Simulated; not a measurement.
# CrSBr (Pmmn): how the settings move a single-point run, part 2 of 2

Question: which choices in the input matter for CrSBr (Pmmn)?

Reference level DFT r2SCAN, scalar-relativistic, plane waves, PAW.

## (4) Changing settings: chi_scale 0.0, preconditioner resta

Input file input.yaml:

```yaml
crystal:
  lattice:
    - [3.5394274807, 0.0, 0.0]
    - [0.0, 4.7566925847, 0.0]
    - [0.0, 0.0, 8.3968036701]
  atoms:
    - { symbol: Br, position: [0.0, 0.0, 0.6662011672] }
    - { symbol: Br, position: [0.5, 0.5, 0.3337988328] }
    - { symbol: Cr, position: [0.5, 0.0, 0.8788303271], spin: 3.0 }
    - { symbol: Cr, position: [0.0, 0.5, 0.1211696729], spin: 3.0 }
    - { symbol: S, position: [0.5, 0.5, 0.9293917439] }
    - { symbol: S, position: [0.0, 0.0, 0.0706082561] }
basis:
  ecutwfc: 500
  ecutrho_ratio: 4
kpoints:
  mp_grid: { grid: [8, 6, 4] }
hamiltonian:
  xc: r2scan
scf:
  occupations: { method: gaussian, width: 0.05 }
  initial_density: { chi_scale: 0.0 }
  mixing: { preconditioner: resta }
output:
  forces: true
  stress: true
magnetization:
  spin_polarized: true
```

On the command line:

```
> dft run input.yaml --threads 4 --pin off --max-ram 7168MiB --backend cpu --events-out ev --progress --plain --runs-dir out
```

The log of the run:

```text
Warning: RAYON_NUM_THREADS=4 ignored (pool sized by the plan → 4); use --threads N
Engine: dft, aarch64-unknown-linux-gnu
Pseudopotentials: kind: paw
Pseudopotential: Br, paw, valence charge 7, recommended cutoff 500 eV (meta_gga), Br.paw
Pseudopotential: Cr, paw, valence charge 14, recommended cutoff 500 eV (meta_gga), Cr.paw
Pseudopotential: S, paw, valence charge 6, recommended cutoff 500 eV (meta_gga), S.paw
Functional definition: r2SCAN
  parameter k0 = 0.174
  parameter k1 = 0.065
  parameter a1 = 4.9479
  exchange = r2scan_x(k0 = k0, k1 = k1, a1 = a1)
  correlation = r2scan_c
Crystal: 6 atoms, lattice volume = 141.368 Å³
Basis set: ecut = 500 eV, 3611 PW (Γ), exchange–correlation on 108×144×256 points (64 copies of the dense FFT grid, shifted against one another)
Bands: 36, of which v1, the nominal top of the filled ones, is band 27 counted from 1 (26 counted from 0)
Symmetry: 8 space group operations
Space group: Pmmn (ITA 59), of the structure as read, at distance tolerance 5.2e-5 Å
Magnetic group: BNS 59.405 (UNI 503), of the structure as read, at distance tolerance 5.2e-5 Å
k-points: 60 of 192
Non-local potential: Br, projectors of the file, l = 0: 2, l = 1: 2, l = 2: 2
Non-local potential: Cr, projectors of the file, l = 0: 3, l = 1: 2, l = 2: 3, l = 3: 1
Non-local potential: S, projectors of the file, l = 0: 2, l = 1: 2, l = 2: 2
PAW form: soft (Blöchl's): semilocal exchange-correlation on the pseudo side does not see the compensation charge
PAW frozen core: Br, regenerated for the run's functional (the file was generated under x = pbe(κ = 0.804, μ = 0.2195149727645171), c = pbe(β = 0.06672455060314922))
PAW frozen core: Cr, regenerated for the run's functional (the file was generated under x = pbe(κ = 0.804, μ = 0.2195149727645171), c = pbe(β = 0.06672455060314922))
PAW frozen core: S, regenerated for the run's functional (the file was generated under x = pbe(κ = 0.804, μ = 0.2195149727645171), c = pbe(β = 0.06672455060314922))
PAW one-centre angular grid: Br, 302 points (default); XC on 160 Gauss nodes
PAW one-centre angular grid: Cr, 590 points (default); XC on 160 Gauss nodes
PAW one-centre angular grid: S, 302 points (default); XC on 160 Gauss nodes
Initial density: superposition of atomic densities (chi_scale 0, normalization cell)
Starting moments: Σ|m| = 6 μB on 2 of 6 sites
Initial wavefunctions: pseudopotential atomic-orbital guess
Functional: x = r2scan, c = r2scan; τ floored in thin density (d = 2e-4 eV/Å³)
SCF iter   1: F=—  HF=-14170.048650 eV  |F-HF|=—  |Δ(HF+E_count)|=         —  Δρ=5.06e-2 (↑4.62e-2 ↓5.06e-2)  dr2=1.44e1  dr2_τ=9.68e-2  dr2_m=2.92e-1  M=6.000 μB ∫|m|=6.333 μB  β_m=1.00  ethr=3.10e-3  ⟨swp⟩=7.6  Hψ=19222  notcnv=0
Mixer restart at iter 1: flushing history
preconditioner: resta → Resta (q_TF=auto, 2.324 Å⁻¹)  ε∞=5.3, the Penn estimate 5.331325996970262  [insulator: Δε(μ)=0.263 eV  Ē_g=9.250 eV  σ=0.050 eV  W_gap=1.00  ℏωp=19.3 eV]
spin=Collinear: Resta preconditioning applied to the charge; magnetization (m = ρ↑ − ρ↓) channel mixes plain (no charge-response kernel on spin).
SCF iter   2: F=—  HF=-14169.327625 eV  |F-HF|=—  |Δ(HF+E_count)|=   7.21e-1  Δρ=2.56e-2 (↑1.65e-2 ↓2.56e-2)  dr2=2.44e0  dr2_τ=1.49e-2  dr2_m=1.41e-1  M=6.000 μB ∫|m|=6.518 μB  β_m=1.00  ethr=3.10e-3  ⟨swp⟩=3.0  Hψ=10404  notcnv=0  defer=223  κ⁻¹=1.0e0(r=1)
SCF iter   3: F=—  HF=-14169.085427 eV  |F-HF|=—  |Δ(HF+E_count)|=   2.42e-1  Δρ=9.52e-3 (↑9.52e-3 ↓9.51e-3)  dr2=2.46e-1  dr2_τ=8.87e-3  dr2_m=2.40e-3  M=6.000 μB ∫|m|=6.620 μB  β_m=1.00  ethr=3.10e-3  ⟨swp⟩=2.2  Hψ=7457  notcnv=0  defer=240  κ⁻¹=3.0e-2(r=2)
SCF iter   4: F=—  HF=-14169.174654 eV  |F-HF|=—  |Δ(HF+E_count)|=         —  Δρ=6.31e-3 (↑6.31e-3 ↓5.76e-3)  dr2=9.02e-2  dr2_τ=3.08e-3  dr2_m=4.17e-3  M=6.000 μB ∫|m|=6.774 μB  β_m=1.00  ethr=4.56e-4  ⟨swp⟩=2.7  Hψ=8265  notcnv=0  defer=240
Mixer restart at iter 4: flushing history
SCF iter   5: F=—  HF=-14169.197436 eV  |F-HF|=—  |Δ(HF+E_count)|=   2.28e-2  Δρ=4.16e-3 (↑4.16e-3 ↓4.13e-3)  dr2=5.02e-2  dr2_τ=1.38e-3  dr2_m=1.35e-4  M=6.000 μB ∫|m|=6.816 μB  β_m=1.00  ethr=1.67e-4  ⟨swp⟩=2.0  Hψ=5393  notcnv=0  defer=240  κ⁻¹=1.0e0(r=1)
SCF iter   6: F=—  HF=-14169.234507 eV  |F-HF|=—  |Δ(HF+E_count)|=   3.71e-2  Δρ=1.73e-3 (↑1.73e-3 ↓1.44e-3)  dr2=9.92e-3  dr2_τ=1.53e-4  dr2_m=2.47e-4  M=6.000 μB ∫|m|=6.837 μB  β_m=1.00  ethr=9.29e-5  ⟨swp⟩=2.0  Hψ=8288  notcnv=0  defer=240  κ⁻¹=6.1e-2(r=2)
SCF iter   7: F=—  HF=-14169.241599 eV  |F-HF|=—  |Δ(HF+E_count)|=   7.09e-3  Δρ=4.94e-4 (↑4.94e-4 ↓4.53e-4)  dr2=2.12e-3  dr2_τ=1.55e-5  dr2_m=3.05e-5  M=6.000 μB ∫|m|=6.804 μB  β_m=1.00  ethr=1.84e-5  ⟨swp⟩=2.5  Hψ=8432  notcnv=0  defer=240  κ⁻¹=1.1e-2(r=3)
SCF iter   8: F=—  HF=-14169.241442 eV  |F-HF|=—  |Δ(HF+E_count)|=   1.57e-4  Δρ=2.57e-4 (↑2.24e-4 ↓2.57e-4)  dr2=6.13e-4  dr2_τ=4.16e-6  dr2_m=4.46e-6  M=6.000 μB ∫|m|=6.793 μB  β_m=1.00  ethr=3.92e-6  ⟨swp⟩=2.3  Hψ=6085  notcnv=0  defer=240  κ⁻¹=4.5e-3(r=4)
SCF iter   9: F=—  HF=-14169.241356 eV  |F-HF|=—  |Δ(HF+E_count)|=   8.61e-5  Δρ=1.37e-4 (↑1.37e-4 ↓1.23e-4)  dr2=8.74e-5  dr2_τ=9.79e-7  dr2_m=5.18e-6  M=6.000 μB ∫|m|=6.792 μB  β_m=1.00  ethr=1.13e-6  ⟨swp⟩=2.3  Hψ=6201  notcnv=0  defer=240  κ⁻¹=3.7e-4(r=5)
SCF iter  10: F=—  HF=-14169.241476 eV  |F-HF|=—  |Δ(HF+E_count)|=   1.21e-4  Δρ=7.43e-5 (↑7.43e-5 ↓7.25e-5)  dr2=3.49e-5  dr2_τ=3.02e-7  dr2_m=1.47e-7  M=6.000 μB ∫|m|=6.800 μB  β_m=1.00  ethr=1.62e-7  ⟨swp⟩=2.0  Hψ=6318  notcnv=0  defer=240  κ⁻¹=1.8e-4(r=6)
SCF iter  11: F=—  HF=-14169.241518 eV  |F-HF|=—  |Δ(HF+E_count)|=   4.16e-5  Δρ=4.00e-5 (↑3.91e-5 ↓4.00e-5)  dr2=4.09e-6  dr2_τ=1.44e-7  dr2_m=1.24e-6  M=6.000 μB ∫|m|=6.803 μB  β_m=1.00  ethr=6.45e-8  ⟨swp⟩=2.2  Hψ=7287  notcnv=0  defer=240  κ⁻¹=2.1e-5(r=7)
SCF iter  12: F=—  HF=-14169.241522 eV  |F-HF|=—  |Δ(HF+E_count)|=   4.10e-6  Δρ=1.47e-5 (↑1.39e-5 ↓1.47e-5)  dr2=1.01e-6  dr2_τ=2.70e-8  dr2_m=1.32e-8  M=6.000 μB ∫|m|=6.799 μB  β_m=1.00  ethr=7.58e-9  ⟨swp⟩=2.1  Hψ=7613  notcnv=0  defer=240  κ⁻¹=3.7e-6(r=8)
SCF iter  13: F=—  HF=-14169.241523 eV  |F-HF|=—  |Δ(HF+E_count)|=   1.11e-6  Δρ=9.07e-6 (↑7.11e-6 ↓9.07e-6)  dr2=2.90e-7  dr2_τ=4.31e-9  dr2_m=2.29e-8  M=6.000 μB ∫|m|=6.799 μB  β_m=1.00  ethr=1.87e-9  ⟨swp⟩=2.4  Hψ=6993  notcnv=0  defer=240  κ⁻¹=1.5e-6(r=8)
SCF iter  14: F=—  HF=-14169.241524 eV  |F-HF|=—  |Δ(HF+E_count)|=   5.79e-7  Δρ=2.88e-6 (↑2.61e-6 ↓2.88e-6)  dr2=3.54e-8  dr2_τ=4.68e-10  dr2_m=1.05e-9  M=6.000 μB ∫|m|=6.799 μB  β_m=1.00  ethr=5.37e-10  ⟨swp⟩=2.0  Hψ=6825  notcnv=0  defer=240  κ⁻¹=3.2e-6(r=8)
SCF iter  15: F=-14169.241524 eV  HF=-14169.241524 eV  |F-HF|=2.18e-8  |Δ(HF+E_count)|=   2.58e-8  Δρ=2.41e-6 (↑2.41e-6 ↓2.02e-6)  dr2=1.90e-8  dr2_τ=4.29e-10  dr2_m=2.15e-9  M=6.000 μB ∫|m|=6.799 μB  ethr=6.56e-11  ⟨swp⟩=2.1  Hψ=13214  notcnv=0
SCF 1 converged in 15 iterations: F = -14169.241524 eV  dr2 = 1.90e-8
this state was not tested for a lower state beside it, because the mixer in use, unlike msr1, does not test its closes by its own steps (another_mixer; see scf.mixing.algorithm and scf.lower_state_search)
SCF converged after 15 iterations
Magnetization: 6.0000 μB (30.0000 up, 24.0000 down)
Absolute magnetization: 6.7962 μB (∫|ρ↑−ρ↓|, with the PAW one-centre terms)
Spin contamination: 0.1330 ħ² per cell (⟨S²⟩ above its minimum at these occupations)
Per-site moments (μB) at R_I (Å): [(-0.0035501262800334385, 1.0369727260836328), (-0.003550126280033277, 1.0369727260836328), (2.790430019927876, 0.9869895384175369), (2.7904300199278773, 0.9869895384175369), (-0.1154057788125708, 0.9869895384175369), (-0.11540577881257062, 0.9869895384175369)]
Free energy (F): -14169.241524 eV
Harris-Foulkes:  -14169.241524 eV  (|F-HF|=2.18e-8)
Internal energy: -14169.241524 eV  (E = F + TS)
E sigma→0 (E₀):  -14169.241524 eV
Fermi energy:    5.497021 eV
--- Per-component energies (eV) ---
  E_band       = -740.102743
  E_kinetic    = 1163.484721
  E_local      = -6828.888646  (includes V_loc(G=0)·N_el)
  E_nonlocal   = 361.243138
  E_hartree    = 2931.983683
  E_xc         = -957.871218
  E_vxc        = -813.883090  (∫ρ·V_xc dr)
  E_paw        = -8169.828993  (= ΣΔE_a)
  E_vpaw       = -531.083390  (= ΣTr[D̂ρ^β])
  E_aug_tail   = 0.000445  (compensation charges beyond the density's cutoff)
  E_vtau       = 45.055211  (kinetic-family band-sum trace: ∫τ·v_τ [+ j·A + Jᵃ·Aᵃ] dr)
  E_ewald      = -2668.284079
  E_core_change = -1.080576  (= ΣΔE_core)
  E_smearing   = -0.000000  (= −TS)
  E_closure    = 0.000000  (closes the sum)
  Σ components = -14169.241524   (vs F -14169.241524, Δ=0.00e0)
--- Forces (eV/Å), atoms counted from 1 ---
  atom   1  Br     0.00000000     0.00000000    -0.00147994
  atom   2  Br     0.00000000     0.00000000     0.00147994
  atom   3  Cr     0.00000000     0.00000000     0.00350014
  atom   4  Cr     0.00000000     0.00000000    -0.00350014
  atom   5  S      0.00000000     0.00000000     0.00339987
  atom   6  S      0.00000000     0.00000000    -0.00339987
  max |Σ_I F_I| component: 4.34e-19 eV/Å
--- Stress (GPa, compression-positive) ---
       -0.028531       0.000000       0.000000
        0.000000      -0.030149       0.000000
        0.000000       0.000000      -0.016811
  P = ⅓ Tr σ = -0.0252 GPa (-0.252 kbar)
```

Wall time 34 s (4 threads of Arm Neoverse V2, shared host); peak memory 1.1 GiB.

With the changed start and mixing the energy agrees within 0.5 meV/atom.

## (5) Variant: xc lda

Input file input.yaml:

```yaml
crystal:
  lattice:
    - [3.5394274807, 0.0, 0.0]
    - [0.0, 4.7566925847, 0.0]
    - [0.0, 0.0, 8.3968036701]
  atoms:
    - { symbol: Br, position: [0.0, 0.0, 0.6662011672] }
    - { symbol: Br, position: [0.5, 0.5, 0.3337988328] }
    - { symbol: Cr, position: [0.5, 0.0, 0.8788303271], spin: 3.0 }
    - { symbol: Cr, position: [0.0, 0.5, 0.1211696729], spin: 3.0 }
    - { symbol: S, position: [0.5, 0.5, 0.9293917439] }
    - { symbol: S, position: [0.0, 0.0, 0.0706082561] }
basis:
  ecutwfc: 500
  ecutrho_ratio: 4
kpoints:
  mp_grid: { grid: [8, 6, 4] }
hamiltonian:
  xc: lda
scf:
  occupations: { method: gaussian, width: 0.05 }
output:
  forces: true
  stress: true
magnetization:
  spin_polarized: true
```

On the command line:

```
> dft run input.yaml --threads 4 --pin off --max-ram 7168MiB --backend cpu --events-out ev --progress --plain --runs-dir out
```

The log of the run:

```text
Warning: RAYON_NUM_THREADS=4 ignored (pool sized by the plan → 4); use --threads N
[... 2 set-up lines as earlier in the session ...]
Pseudopotential: Br, paw, valence charge 7, recommended cutoff 420 eV (normal), Br.paw
Pseudopotential: Cr, paw, valence charge 14, recommended cutoff 420 eV (normal), Cr.paw
Pseudopotential: S, paw, valence charge 6, recommended cutoff 420 eV (normal), S.paw
Functional definition: SPW92
  exchange = slater_x
  correlation = pw_c
Crystal: 6 atoms, lattice volume = 141.368 Å³
Basis set: ecut = 500 eV, 3611 PW (Γ)
Bands: 36, of which v1, the nominal top of the filled ones, is band 27 counted from 1 (26 counted from 0)
[... 2 set-up lines as earlier in the session ...]
Magnetic group: BNS 59.405 (UNI 503), of the structure as read, at distance tolerance 5.2e-5 Å
k-points: 60 of 192
[... 4 set-up lines as earlier in the session ...]
PAW frozen core: Br, regenerated for the run's functional, and the local potential with it (the file was generated under x = pbe(κ = 0.804, μ = 0.2195149727645171), c = pbe(β = 0.06672455060314922))
PAW frozen core: Cr, regenerated for the run's functional, and the local potential with it (the file was generated under x = pbe(κ = 0.804, μ = 0.2195149727645171), c = pbe(β = 0.06672455060314922))
PAW frozen core: S, regenerated for the run's functional, and the local potential with it (the file was generated under x = pbe(κ = 0.804, μ = 0.2195149727645171), c = pbe(β = 0.06672455060314922))
PAW one-centre angular grid: Br, 110 points (default); XC on 64 Gauss nodes
PAW one-centre angular grid: Cr, 590 points (default); XC on 64 Gauss nodes
PAW one-centre angular grid: S, 110 points (default); XC on 64 Gauss nodes
[... 1 set-up line as earlier in the session ...]
Starting moments: Σ|m| = 6 μB on 2 of 6 sites
[... 1 set-up line as earlier in the session ...]
Functional: x = slater, c = lda
SCF iter   1: F=—  HF=-13783.571354 eV  |F-HF|=—  |Δ(HF+E_count)|=         —  Δρ=4.52e-2 (↑4.52e-2 ↓3.65e-2)  dr2=5.56e1  dr2_m=2.41e-1  M=5.510 μB ∫|m|=6.005 μB  β_m=0.30  ethr=3.10e-3  ⟨swp⟩=9.6  Hψ=22017  notcnv=0
Mixer restart at iter 1: flushing history
preconditioner: auto → Kerker (q_TF=auto, 2.324 Å⁻¹)  [metal: Δε(μ)=0.010 eV  Ē_g=7.790 eV  σ=0.050 eV  W_gap=0.12  n_scr=30 (ndim 8)  ℏωp=19.3 eV  f_vac=0.092  D(μ)=5.19/eV (n_scr^D=38)]
spin=Collinear: Kerker preconditioning applied to the charge; magnetization (m = ρ↑ − ρ↓) channel mixes plain (no charge-response kernel on spin).
SCF iter   2: F=—  HF=-13780.232100 eV  |F-HF|=—  |Δ(HF+E_count)|=    3.34e0  Δρ=2.56e-2 (↑2.56e-2 ↓2.55e-2)  dr2=2.28e1  dr2_m=2.07e-1  M=5.967 μB ∫|m|=6.283 μB  β_m=0.48  ethr=3.10e-3  ⟨swp⟩=2.8  Hψ=7537  notcnv=0  defer=230
SCF iter   3: F=—  HF=-13777.561760 eV  |F-HF|=—  |Δ(HF+E_count)|=    2.67e0  Δρ=1.39e-2 (↑1.39e-2 ↓9.53e-3)  dr2=4.57e0  dr2_m=6.97e-2  M=6.000 μB ∫|m|=6.463 μB  β_m=0.51  ethr=3.10e-3  ⟨swp⟩=3.5  Hψ=8895  notcnv=0  defer=219
SCF iter   4: F=—  HF=-13776.887364 eV  |F-HF|=—  |Δ(HF+E_count)|=   6.74e-1  Δρ=6.19e-3 (↑5.77e-3 ↓6.19e-3)  dr2=1.33e0  dr2_m=3.58e-3  M=6.000 μB ∫|m|=6.505 μB  β_m=0.64  ethr=3.10e-3  ⟨swp⟩=2.2  Hψ=6217  notcnv=0  defer=210
SCF iter   5: F=—  HF=-13776.613664 eV  |F-HF|=—  |Δ(HF+E_count)|=   2.74e-1  Δρ=3.69e-3 (↑3.69e-3 ↓3.54e-3)  dr2=3.05e-1  dr2_m=1.99e-3  M=6.000 μB ∫|m|=6.561 μB  β_m=0.82  ethr=2.45e-3  ⟨swp⟩=2.8  Hψ=6669  notcnv=0  defer=210
SCF iter   6: F=—  HF=-13776.543766 eV  |F-HF|=—  |Δ(HF+E_count)|=   6.99e-2  Δρ=2.21e-3 (↑1.45e-3 ↓2.21e-3)  dr2=4.87e-2  dr2_m=6.66e-4  M=6.000 μB ∫|m|=6.576 μB  β_m=0.91  ethr=5.64e-4  ⟨swp⟩=2.3  Hψ=7478  notcnv=0  defer=213
SCF iter   7: F=—  HF=-13776.543747 eV  |F-HF|=—  |Δ(HF+E_count)|=         —  Δρ=8.44e-4 (↑5.88e-4 ↓8.44e-4)  dr2=6.30e-3  dr2_m=3.21e-4  M=6.000 μB ∫|m|=6.567 μB  β_m=0.91  ethr=9.02e-5  ⟨swp⟩=2.2  Hψ=6251  notcnv=0  defer=213
Mixer restart at iter 7: flushing history
SCF iter   8: F=—  HF=-13776.544311 eV  |F-HF|=—  |Δ(HF+E_count)|=   5.63e-4  Δρ=7.35e-4 (↑7.35e-4 ↓2.98e-4)  dr2=2.72e-3  dr2_m=9.87e-5  M=6.000 μB ∫|m|=6.559 μB  β_m=0.96  ethr=1.17e-5  ⟨swp⟩=2.1  Hψ=5878  notcnv=0  defer=213
SCF iter   9: F=—  HF=-13776.544580 eV  |F-HF|=—  |Δ(HF+E_count)|=   2.70e-4  Δρ=6.09e-4 (↑6.09e-4 ↓2.11e-4)  dr2=1.97e-3  dr2_m=7.39e-5  M=6.000 μB ∫|m|=6.565 μB  β_m=0.81  ethr=5.04e-6  ⟨swp⟩=2.0  Hψ=8160  notcnv=0  defer=213
SCF iter  10: F=—  HF=-13776.544332 eV  |F-HF|=—  |Δ(HF+E_count)|=   2.48e-4  Δρ=1.30e-4 (↑1.20e-4 ↓1.30e-4)  dr2=5.18e-4  dr2_m=5.11e-6  M=6.000 μB ∫|m|=6.562 μB  β_m=0.91  ethr=3.65e-6  ⟨swp⟩=1.9  Hψ=5822  notcnv=0  defer=213
SCF iter  11: F=—  HF=-13776.544283 eV  |F-HF|=—  |Δ(HF+E_count)|=   4.91e-5  Δρ=1.37e-4 (↑1.37e-4 ↓7.11e-5)  dr2=1.01e-4  dr2_m=1.66e-6  M=6.000 μB ∫|m|=6.564 μB  β_m=0.95  ethr=9.58e-7  ⟨swp⟩=2.0  Hψ=5753  notcnv=0  defer=213
SCF iter  12: F=—  HF=-13776.544276 eV  |F-HF|=—  |Δ(HF+E_count)|=   7.28e-6  Δρ=2.87e-5 (↑2.87e-5 ↓1.61e-5)  dr2=3.69e-6  dr2_m=1.10e-7  M=6.000 μB ∫|m|=6.563 μB  β_m=0.98  ethr=1.86e-7  ⟨swp⟩=2.3  Hψ=6673  notcnv=0  defer=213
SCF iter  13: F=—  HF=-13776.544277 eV  |F-HF|=—  |Δ(HF+E_count)|=   1.62e-6  Δρ=1.44e-5 (↑1.44e-5 ↓1.04e-5)  dr2=1.07e-6  dr2_m=9.67e-9  M=6.000 μB ∫|m|=6.563 μB  β_m=0.99  ethr=6.83e-9  ⟨swp⟩=2.2  Hψ=6471  notcnv=0  defer=213
SCF iter  14: F=—  HF=-13776.544278 eV  |F-HF|=—  |Δ(HF+E_count)|=   9.09e-8  Δρ=2.59e-6 (↑2.59e-6 ↓2.35e-6)  dr2=6.47e-8  dr2_m=8.84e-10  M=6.000 μB ∫|m|=6.563 μB  β_m=0.98  ethr=1.98e-9  ⟨swp⟩=2.3  Hψ=6637  notcnv=0  defer=213
SCF iter  15: F=-13776.544278 eV  HF=-13776.544278 eV  |F-HF|=8.14e-9  |Δ(HF+E_count)|=   1.87e-8  Δρ=1.51e-6 (↑1.51e-6 ↓1.08e-6)  dr2=1.07e-8  dr2_m=1.05e-10  M=6.000 μB ∫|m|=6.563 μB  ethr=1.20e-10  ⟨swp⟩=2.4  Hψ=14387  notcnv=0
SCF 1 converged in 15 iterations: F = -13776.544278 eV  dr2 = 1.07e-8
SCF converged after 15 iterations
Magnetization: 6.0000 μB (30.0000 up, 24.0000 down)
Absolute magnetization: 6.5597 μB (∫|ρ↑−ρ↓|, with the PAW one-centre terms)
Spin contamination: 0.1236 ħ² per cell (⟨S²⟩ above its minimum at these occupations)
Per-site moments (μB) at R_I (Å): [(0.016539624255321097, 1.0369727260836328), (0.0165396242553212, 1.0369727260836328), (2.685602898463943, 0.9869895384175369), (2.685602898463943, 0.9869895384175369), (-0.08856891142560241, 0.9869895384175369), (-0.08856891142560215, 0.9869895384175369)]
Free energy (F): -13776.544278 eV
Harris-Foulkes:  -13776.544278 eV  (|F-HF|=8.14e-9)
Internal energy: -13776.544223 eV  (E = F + TS)
E sigma→0 (E₀):  -13776.544250 eV
Entropy (-TS):   -0.000055 eV (-0.009 meV/atom)
Fermi energy:    5.538144 eV
--- Per-component energies (eV) ---
  E_band       = -694.203740
  E_kinetic    = 1162.266039
  E_local      = -6851.394970  (includes V_loc(G=0)·N_el)
  E_nonlocal   = 374.202168
  E_hartree    = 2937.544444
  E_xc         = -987.924986
  E_vxc        = -735.358374  (∫ρ·V_xc dr)
  E_paw        = -7744.402948  (= ΣΔE_a)
  E_vpaw       = -519.000796  (= ΣTr[D̂ρ^β])
  E_aug_tail   = 0.000443  (compensation charges beyond the density's cutoff)
  E_ewald      = -2668.284079
  E_core_change = 1.449667  (= ΣΔE_core)
  E_smearing   = -0.000055  (= −TS)
  E_closure    = -0.000000  (closes the sum)
  Σ components = -13776.544278   (vs F -13776.544278, Δ=0.00e0)
--- Forces (eV/Å), atoms counted from 1 ---
  atom   1  Br     0.00000000     0.00000000     0.43396873
  atom   2  Br     0.00000000     0.00000000    -0.43396873
  atom   3  Cr     0.00000000     0.00000000     0.17928385
  atom   4  Cr     0.00000000     0.00000000    -0.17928385
  atom   5  S      0.00000000     0.00000000     0.50633686
  atom   6  S      0.00000000     0.00000000    -0.50633686
  max |Σ_I F_I| component: 0.00e0 eV/Å
--- Stress (GPa, compression-positive) ---
       -5.654910       0.000000       0.000000
        0.000000      -5.441246       0.000000
        0.000000       0.000000      -4.824380
  P = ⅓ Tr σ = -5.3068 GPa (-53.068 kbar)
```

Wall time 18 s (4 threads of Arm Neoverse V2, shared host); peak memory 0.85 GiB.

After a change of functional the difference of the totals has no physical meaning; the pressure goes from 0.0 to -5.3 GPa, the gap on the mesh goes from 0.99 to 0.11 eV, the absolute moment goes from 6.80 to 6.56 μB and the largest force goes from 0.00 to 0.51 eV/Å. At this fixed cell a lower pressure means that this functional prefers a smaller volume than the reference.

## (6) Side by side

This closing draws on all 2 parts.

| run | ending | energy change | pressure (GPa) | gap (eV) | abs. moment (μB) | force (eV/Å) | cycles | time |
| --- | --- | --- | --- | --- | --- | --- | --- | --- |
| reference | converged | 0 | 0.0 | 0.99 | 6.80 | 0.00 | - | 1.7 min |
| 1: same input | converged | 0.0 meV/atom | 0.0 | 0.99 | 6.80 | 0.00 | 22 | 51 s |
| 2: chi_scale 0.0, preconditioner resta | converged | 0.0 meV/atom | 0.0 | 0.99 | 6.80 | 0.00 | 15 | 34 s |
| 3: xc lda | converged | not comparable | -5.3 | 0.11 | 6.56 | 0.51 | 15 | 18 s |

Times don't compare one to one where runs were asked for different outputs or read a saved state (see the inputs); cycles may leave out searches for a lower state.

Residual by cycle in the longest SCF loop of each run; runs are numbered as in the table. The quantity is the density residual dr2, in eV.

| cycle | reference | run 1 | run 2 | run 3 |
| --- | --- | --- | --- | --- |
| 1 | 5.6e-9 | 39.6 | 14.4 | 55.6 |
| 3 | 3.4e-10 | 3.97 | 0.246 | 4.57 |
| 5 | - | 0.443 | 0.0502 | 0.305 |
| 7 | - | 0.0499 | 0.00212 | 0.0063 |
| 9 | - | 0.0142 | 8.7e-5 | 0.00197 |
| 11 | - | 0.00181 | 4.1e-6 | 1.0e-4 |
| 12 | - | 7.7e-4 | 1.0e-6 | 3.7e-6 |
| 14 | - | 1.5e-4 | 3.5e-8 | 6.5e-8 |
| 16 | - | 5.6e-6 | - | - |
| 18 | - | 6.3e-7 | - | - |
| 20 | - | 5.5e-8 | - | - |
| 22 | - | 2.9e-9 | - | - |

Of the converged runs whose energies compare with the reference's, none moves it noticeably. The pressure spans -5.3 to 0.0 GPa over the reference and the converged variants. The gap spans 0.11 to 0.99 eV over the reference and the converged variants.

These are semilocal Kohn-Sham gaps, which aren't the measured quantity. Such gaps usually fall short of the measured ones.
